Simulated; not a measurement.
# The series with 17 electrons, Cu¹²⁺ to Cf⁸¹⁺

What does a rising nuclear charge do to the levels of a fixed set of electrons? The series is run ion by ion, each ion in its NIST ground configuration.

Program: a radial shooting solver on a logarithmic mesh, Libxc functionals. Level of theory: Dirac Kohn-Sham, PBE, spin-unpolarised, spherical densities, point nucleus; open shells fill j = l - 1/2 first. These are calculated values, not measurements, unless marked.

## Step 1: The atom as given

* electrons: 17
* ions: Cu¹²⁺, Ge¹⁵⁺, Br¹⁸⁺, Sr²¹⁺, Nb²⁴⁺, Ru²⁷⁺, Ag³⁰⁺, Sn³³⁺, I³⁶⁺, Ba³⁹⁺, Pr⁴²⁺, Sm⁴⁵⁺, Tb⁴⁸⁺, Er⁵¹⁺, Lu⁵⁴⁺, W⁵⁷⁺, Ir⁶⁰⁺, Hg⁶³⁺, Bi⁶⁶⁺, Rn⁶⁹⁺, Ac⁷²⁺, U⁷⁵⁺, Am⁷⁸⁺, Cf⁸¹⁺
* configuration: NIST ground configuration of each

In the logs a row gives level, spin channel, occupation and eigenvalue; Etot, Ekin, Encl (electron-nucleus), Eh (Hartree) and Exc are energies, all in hartree; err is the last residual, it the number of iterations.

## Step 2: Cu¹²⁺, [Ne] 3s2 3p5

The run's settings:

```text
Z 29
configuration [Ne] 3s2 3p5 4s0 3d0 4p0
relativity Dirac
functional pbe,pbe
spin unpolarised
j_filling energy
nucleus point
c 137.035999084
```

Output:

```text
1s1/2   1   2.0000        -338.77356544
2s1/2   1   2.0000         -52.72269717
2p1/2   1   2.0000         -47.91209119
2p3/2   1   4.0000         -47.15538338
3s1/2   1   2.0000         -15.84274772
3p1/2   1   2.0000         -14.29367612
3p3/2   1   3.0000         -14.15508576
4s1/2   1   0.0000          -7.21927994
3d3/2   1   0.0000         -11.72084264
3d5/2   1   0.0000         -11.69648337
4p1/2   1   0.0000          -6.64969979
4p3/2   1   0.0000          -6.60715997
Etot -1593.1389985101691
Ekin 1622.7118257853929
Encl -3599.4310926818735
Eh 439.48890037413366
Exc -55.90863198782215
err 1.3570978562496892e-09
it 13
```

The top filled level is 3p3/2, -385.18 eV.

From the orbitals of this run (lengths in bohr):

```
level  occupation  energy (eV)     <r>  outermost maximum (interpolated)  90 % within  nodes
3s1/2           2      -431.10  0.6278                             0.576        0.918      2
3p1/2           2      -388.95  0.6226                             0.564        0.928      1
3p3/2           3      -385.18  0.6285                             0.569        0.936      1
3d3/2           0      -318.94  0.5896                             0.487        0.916      0
3d5/2           0      -318.28  0.5913                             0.488        0.918      0
4s1/2           0      -196.45   1.290                              1.26         1.82      3
4p1/2           0      -180.95   1.322                              1.29         1.88      2
4p3/2           0      -179.79   1.330                              1.30         1.89      2
```

Radial density 4πr²ρ:

```
r (bohr)  4πr²ρ (e/bohr)
 0.00173          0.6609
 0.00242           1.224
 0.00339           2.232
 0.00478           4.033
 0.00669           6.963
 0.00936           11.50
  0.0131           17.88
  0.0183           25.52
  0.0259           32.61
  0.0362           35.59
  0.0506           33.00
  0.0709           28.79
  0.0992           30.92
   0.139           38.80
   0.196           37.18
   0.274           21.39
   0.383           12.24
   0.536           14.46
   0.750           9.651
    1.06           2.031
    1.48          0.1086
```

## Step 3: Ge¹⁵⁺, [Ne] 3s2 3p5

Changes since step 2:

```diff
@@ -1,2 +1,2 @@
-Z 29
+Z 32
 configuration [Ne] 3s2 3p5 4s0 3d0 4p0
```

Output:

```text
1s1/2   1   2.0000        -421.86896426
2s1/2   1   2.0000         -69.58069923
2p1/2   1   2.0000         -64.08270090
2p3/2   1   4.0000         -62.90229777
3s1/2   1   2.0000         -22.25318638
3p1/2   1   2.0000         -20.41842655
3p3/2   1   3.0000         -20.18708516
4s1/2   1   0.0000         -10.51322115
3d3/2   1   0.0000         -17.31633265
3d5/2   1   0.0000         -17.27208964
4p1/2   1   0.0000          -9.81123356
4p3/2   1   0.0000          -9.73637669
Etot -1988.2130052031832
Ekin 2033.89118428215
Encl -4457.423193080209
Eh 498.2564379827028
Exc -62.93743438782695
err 9.869267417619156e-10
it 13
```

Highest occupied level: 3p3/2 at -549.32 eV.

## Step 4: Br¹⁸⁺, [Ne] 3s2 3p5

Changes since step 3:

```diff
@@ -1,2 +1,2 @@
-Z 32
+Z 35
 configuration [Ne] 3s2 3p5 4s0 3d0 4p0
```

Output:

```text
1s1/2   1   2.0000        -514.66381665
2s1/2   1   2.0000         -88.88260246
2p1/2   1   2.0000         -82.68234963
2p3/2   1   4.0000         -80.91762518
3s1/2   1   2.0000         -29.72368444
3p1/2   1   2.0000         -27.59890818
3p3/2   1   3.0000         -27.23490480
4s1/2   1   0.0000         -14.39699981
3d3/2   1   0.0000         -23.93056535
3d5/2   1   0.0000         -23.85664888
4p1/2   1   0.0000         -13.56095934
4p3/2   1   0.0000         -13.43870154
Etot -2429.099695528748
Ekin 2496.8294778653008
Encl -5413.257638792942
Eh 557.3558812172158
Exc -70.02741581832261
err 1.4056020076891198e-09
it 13
```

The top filled level is 3p3/2, -741.10 eV.

## Step 5: Sr²¹⁺, [Ne] 3s2 3p5

Changes since step 4:

```diff
@@ -1,2 +1,2 @@
-Z 35
+Z 38
 configuration [Ne] 3s2 3p5 4s0 3d0 4p0
```

Output:

```text
1s1/2   1   2.0000        -617.31163955
2s1/2   1   2.0000        -110.67021006
2p1/2   1   2.0000        -103.75150136
2p3/2   1   4.0000        -101.20340104
3s1/2   1   2.0000         -38.26659115
3p1/2   1   2.0000         -35.84683911
3p3/2   1   3.0000         -35.29980887
4s1/2   1   0.0000         -18.87500908
3d3/2   1   0.0000         -31.56286789
3d5/2   1   0.0000         -31.44676869
4p1/2   1   0.0000         -17.90298417
4p3/2   1   0.0000         -17.71407864
Etot -2916.4207161260892
Ekin 3013.588409489464
Encl -6469.700151358171
Eh 616.8802068839714
Exc -77.1891811413537
err 6.033020993614555e-09
it 13
```

The top filled level is 3p3/2, -960.56 eV.

## Step 6: Nb²⁴⁺, [Ne] 3s2 3p5

Changes since step 5:

```diff
@@ -1,2 +1,2 @@
-Z 38
+Z 41
 configuration [Ne] 3s2 3p5 4s0 3d0 4p0
```

Output:

```text
1s1/2   1   2.0000        -729.98685915
2s1/2   1   2.0000        -134.99272816
2p1/2   1   2.0000        -127.33774094
2p3/2   1   4.0000        -123.76351588
3s1/2   1   2.0000         -47.89709360
3p1/2   1   2.0000         -45.17673690
3p3/2   1   3.0000         -44.38434746
4s1/2   1   0.0000         -23.95321279
3d3/2   1   0.0000         -40.21450432
3d5/2   1   0.0000         -40.04065245
4p1/2   1   0.0000         -22.84299560
4p3/2   1   0.0000         -22.56341698
Etot -3450.8802102552986
Ekin 3586.53685723009
Encl -7629.895316167711
Eh 676.9113992111429
Exc -84.4331505288207
err 4.295262697242408e-09
it 14
```

3p3/2 is the highest filled level (-1207.8 eV).

## Step 7: Ru²⁷⁺, [Ne] 3s2 3p5

Changes since step 6:

```diff
@@ -1,2 +1,2 @@
-Z 41
+Z 44
 configuration [Ne] 3s2 3p5 4s0 3d0 4p0
```

Output:

```text
1s1/2   1   2.0000        -852.88602542
2s1/2   1   2.0000        -161.90673758
2p1/2   1   2.0000        -153.49578471
2p3/2   1   4.0000        -148.60323960
3s1/2   1   2.0000         -58.63301143
3p1/2   1   2.0000         -55.60570811
3p3/2   1   3.0000         -54.49200839
4s1/2   1   0.0000         -29.63890401
3d3/2   1   0.0000         -49.88803026
3d5/2   1   0.0000         -49.63744751
4p1/2   1   0.0000         -28.38800284
4p3/2   1   0.0000         -27.98827800
Etot -4033.2698600860826
Ekin 4218.385940177151
Encl -8897.412822021153
Eh 737.5269912404178
Exc -91.76996948249793
err 7.628543053471818e-09
it 13
```

3p3/2 is the highest filled level (-1482.8 eV).

## Step 8: Ag³⁰⁺, [Ne] 3s2 3p5

Changes since step 7:

```diff
@@ -1,2 +1,2 @@
-Z 44
+Z 47
 configuration [Ne] 3s2 3p5 4s0 3d0 4p0
```

Output:

```text
1s1/2   1   2.0000        -986.22948857
2s1/2   1   2.0000        -191.47650863
2p1/2   1   2.0000        -182.28780477
2p3/2   1   4.0000        -175.72897602
3s1/2   1   2.0000         -70.49478996
3p1/2   1   2.0000         -67.15343419
3p3/2   1   3.0000         -65.62704143
4s1/2   1   0.0000         -35.94062025
3d3/2   1   0.0000         -60.58697019
3d5/2   1   0.0000         -60.23691532
4p1/2   1   0.0000         -34.54624384
4p3/2   1   0.0000         -33.99071996
Etot -4664.475517185263
Ekin 4912.231835084429
Encl -10276.300264917594
Eh 798.8036894777819
Exc -99.21077682987959
err 6.735454728723369e-09
it 13
```

The top filled level is 3p3/2, -1785.8 eV.

## Step 9: Sn³³⁺, [Ne] 3s2 3p5

Changes since step 8:

```diff
@@ -1,2 +1,2 @@
-Z 47
+Z 50
 configuration [Ne] 3s2 3p5 4s0 3d0 4p0
```

Output:

```text
1s1/2   1   2.0000       -1130.26348365
2s1/2   1   2.0000        -223.77454057
2p1/2   1   2.0000        -213.78395997
2p3/2   1   4.0000        -205.14812649
3s1/2   1   2.0000         -83.50560410
3p1/2   1   2.0000         -79.84226670
3p3/2   1   3.0000         -77.79436411
4s1/2   1   0.0000         -42.86813904
3d3/2   1   0.0000         -72.31564422
3d5/2   1   0.0000         -71.83925012
4p1/2   1   0.0000         -41.32717573
4p3/2   1   0.0000         -40.57321480
Etot -5345.485320112939
Ekin 5671.607574408191
Encl -11771.14514751398
Eh 860.8196688244495
Exc -106.76741583159901
err 5.945159355134984e-09
it 13
```

Highest occupied level: 3p3/2 at -2116.9 eV.

## Step 10: I³⁶⁺, [Ne] 3s2 3p5

Changes since step 9:

```diff
@@ -1,2 +1,2 @@
-Z 50
+Z 53
 configuration [Ne] 3s2 3p5 4s0 3d0 4p0
```

Output:

```text
1s1/2   1   2.0000       -1285.26263549
2s1/2   1   2.0000        -258.88228471
2p1/2   1   2.0000        -248.06309803
2p3/2   1   4.0000        -236.86900900
3s1/2   1   2.0000         -97.69153824
3p1/2   1   2.0000         -93.69739708
3p3/2   1   3.0000         -90.99950940
4s1/2   1   0.0000         -50.43252196
3d3/2   1   0.0000         -85.07907037
3d5/2   1   0.0000         -84.44497242
4p1/2   1   0.0000         -48.74151451
4p3/2   1   0.0000         -47.73860172
Etot -6077.39938765889
Ekin 6500.545627090061
Encl -13387.148625015921
Eh 923.6562382540651
Exc -114.45262798709547
err 6.5076169918137655e-09
it 13
```

Highest occupied level: 3p3/2 at -2476.2 eV.

## Step 11: Ba³⁹⁺, [Ne] 3s2 3p5

Changes since step 10:

```diff
@@ -1,2 +1,2 @@
-Z 53
+Z 56
 configuration [Ne] 3s2 3p5 4s0 3d0 4p0
```

Output:

```text
1s1/2   1   2.0000       -1451.53293231
2s1/2   1   2.0000        -296.89104520
2p1/2   1   2.0000        -285.21362480
2p3/2   1   4.0000        -270.90080725
3s1/2   1   2.0000        -113.08182935
3p1/2   1   2.0000        -108.74708802
3p3/2   1   3.0000        -105.24859634
4s1/2   1   0.0000         -58.64619359
3d3/2   1   0.0000         -98.88290792
3d5/2   1   0.0000         -98.05486262
4p1/2   1   0.0000         -56.80130949
4p3/2   1   0.0000         -55.49006076
Etot -6861.441291759666
Ekin 7403.6536717182935
Encl -15130.21393384584
Eh 987.3992217551125
Exc -122.28025138723116
err 5.7873915007431795e-09
it 13
```

The top filled level is 3p3/2, -2864.0 eV.

## Step 12: Pr⁴²⁺, [Ne] 3s2 3p5

Changes since step 11:

```diff
@@ -1,2 +1,2 @@
-Z 56
+Z 59
 configuration [Ne] 3s2 3p5 4s0 3d0 4p0
```

Output:

```text
1s1/2   1   2.0000       -1629.41524354
2s1/2   1   2.0000        -337.90307097
2p1/2   1   2.0000        -325.33455437
2p3/2   1   4.0000        -307.25353602
3s1/2   1   2.0000        -129.70917135
3p1/2   1   2.0000        -125.02296427
3p3/2   1   3.0000        -120.54831389
4s1/2   1   0.0000         -67.52305003
3d3/2   1   0.0000        -113.73342425
3d5/2   1   0.0000        -112.66991734
4p1/2   1   0.0000         -65.52004692
4p3/2   1   0.0000         -63.83109781
Etot -7698.971609678117
Ekin 8386.206717961704
Encl -17007.05313325568
Eh 1052.1402440388579
Exc -130.26543842299964
err 5.1734355010438756e-09
it 13
```

The top filled level is 3p3/2, -3280.3 eV.

## Step 13: Sm⁴⁵⁺, [Ne] 3s2 3p5

Changes since step 12:

```diff
@@ -1,2 +1,2 @@
-Z 59
+Z 62
 configuration [Ne] 3s2 3p5 4s0 3d0 4p0
```

Output:

```text
1s1/2   1   2.0000       -1819.28948451
2s1/2   1   2.0000        -382.03286613
2p1/2   1   2.0000        -368.53676662
2p3/2   1   4.0000        -345.93801522
3s1/2   1   2.0000        -147.61008544
3p1/2   1   2.0000        -142.56036670
3p3/2   1   3.0000        -136.90591258
4s1/2   1   0.0000         -77.07859626
3d3/2   1   0.0000        -129.63747570
3d5/2   1   0.0000        -128.29131890
4p1/2   1   0.0000         -74.91278163
4p3/2   1   0.0000         -72.76553654
Etot -8591.503954442274
Ekin 9454.259701941723
Encl -19025.316791226658
Eh 1117.9780402135984
Exc -138.42490537093732
err 4.3682445843167425e-09
it 13
```

3p3/2 is the highest filled level (-3725.4 eV).

## Step 14: Tb⁴⁸⁺, [Ne] 3s2 3p5

Changes since step 13:

```diff
@@ -1,2 +1,2 @@
-Z 62
+Z 65
 configuration [Ne] 3s2 3p5 4s0 3d0 4p0
```

Output:

```text
1s1/2   1   2.0000       -2021.57956129
2s1/2   1   2.0000        -429.40875901
2p1/2   1   2.0000        -414.94451053
2p3/2   1   4.0000        -386.96584788
3s1/2   1   2.0000        -166.82536546
3p1/2   1   2.0000        -161.39877842
3p3/2   1   3.0000        -154.32920088
4s1/2   1   0.0000         -87.33011434
3d3/2   1   0.0000        -146.60249704
3d5/2   1   0.0000        -144.92041267
4p1/2   1   0.0000         -84.99629847
4p3/2   1   0.0000         -82.29751459
Etot -9540.724000243672
Ekin 10614.785977372583
Encl -21193.7526288722
Eh 1185.0198778846711
Exc -146.7772266287273
err 3.941481582952203e-09
it 13
```

The top filled level is 3p3/2, -4199.5 eV.

(Part 1 of 2 ends here.)

Time and hardware: 24 timed runs behind this took 0.07 to 0.08 s of wall time each (median 0.07 s), on one thread (processor not recorded).
